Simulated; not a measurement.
**SrGe2Rh2: convergence with k mesh**

Input of the first run (k mesh 3 × 3 × 3); the others differ in this setting and in those tied to it:

The input input.yaml:

```yaml
crystal:
  lattice:
    - [-2.0991827923, 2.0991827923, 5.4202056601]
    - [2.0991827923, -2.0991827923, 5.4202056601]
    - [2.0991827923, 2.0991827923, -5.4202056601]
  atoms:
    - { symbol: Rh, position: [0.75, 0.25, 0.5] }
    - { symbol: Rh, position: [0.25, 0.75, 0.5] }
    - { symbol: Sr, position: [0.0, 0.0, 0.0] }
    - { symbol: Ge, position: [0.36633063, 0.36633063, 0.0] }
    - { symbol: Ge, position: [0.63366937, 0.63366937, 0.0] }
hamiltonian:
  xc: r2scan
  pseudopotentials: { kind: nc }
kpoints:
  mp_grid: { grid: [3, 3, 3] }
scf:
  occupations: { method: methfessel_paxton, width: 0.1 }
output:
  forces: true
  stress: true
  eigenvalues: true
```

Potentials or basis: NC.

Launch:

```bash
$ dft run input.yaml --threads 2 --pin off --max-ram 5632MiB --backend cpu --events-out ev --progress --plain --runs-dir out
```

The cell comes from a database or a generator and needn't be the stable form of this composition.

Hardware: 2 threads of Arm Neoverse V2, on a shared host.

Question: The values tried are 3 × 3 × 3, 4 × 4 × 4, 5 × 5 × 5, 7 × 7 × 7, 8 × 8 × 8, 10 × 10 × 10, 12 × 12 × 12, 15 × 15 × 15, loosest first. From which on does the pressure stay within 0.1 GPa of the tightest run that finished?

Answer: From 5 × 5 × 5 on.

| k mesh | energy less the tightest run, at zero smearing (meV/atom) | pressure (GPa) | largest force (eV/Å) | SCF cycles | CPU time (s) | peak memory (GiB) |
| --- | --- | --- | --- | --- | --- | --- |
| 3 × 3 × 3 | 16.08 | 0.10 | 0.146 | 10 | 22 | 1.3 |
| 4 × 4 × 4 | 5.57 | 0.03 | 0.219 | 12 | 44 | 1.3 |
| 5 × 5 × 5 | 3.48 | -0.17 | 0.120 | 9 | 55 | 1.3 |
| 7 × 7 × 7 | 0.68 | -0.23 | 0.014 | 11 | 110 | 1.5 |
| 8 × 8 × 8 | -0.06 | -0.23 | 0.026 | 11 | 160 | 1.6 |
| 10 × 10 × 10 | -0.26 | -0.24 | 0.008 | 11 | 290 | 2 |
| 12 × 12 × 12 | -0.07 | -0.24 | 0.005 | 11 | 450 | 2.4 |
| 15 × 15 × 15 | 0.00 | -0.23 | 0.017 | 11 | 780 | 3.4 |

Against the tightest run, the energy stays within 1 meV/atom from 7 × 7 × 7 on. Not settled before the last step: the largest force (to 0.005 eV/Å). Meshes of other sizes hit other points, so gaps and Fermi surfaces needn't settle smoothly. The tightest run that finished is the yardstick and may itself not be fully converged.

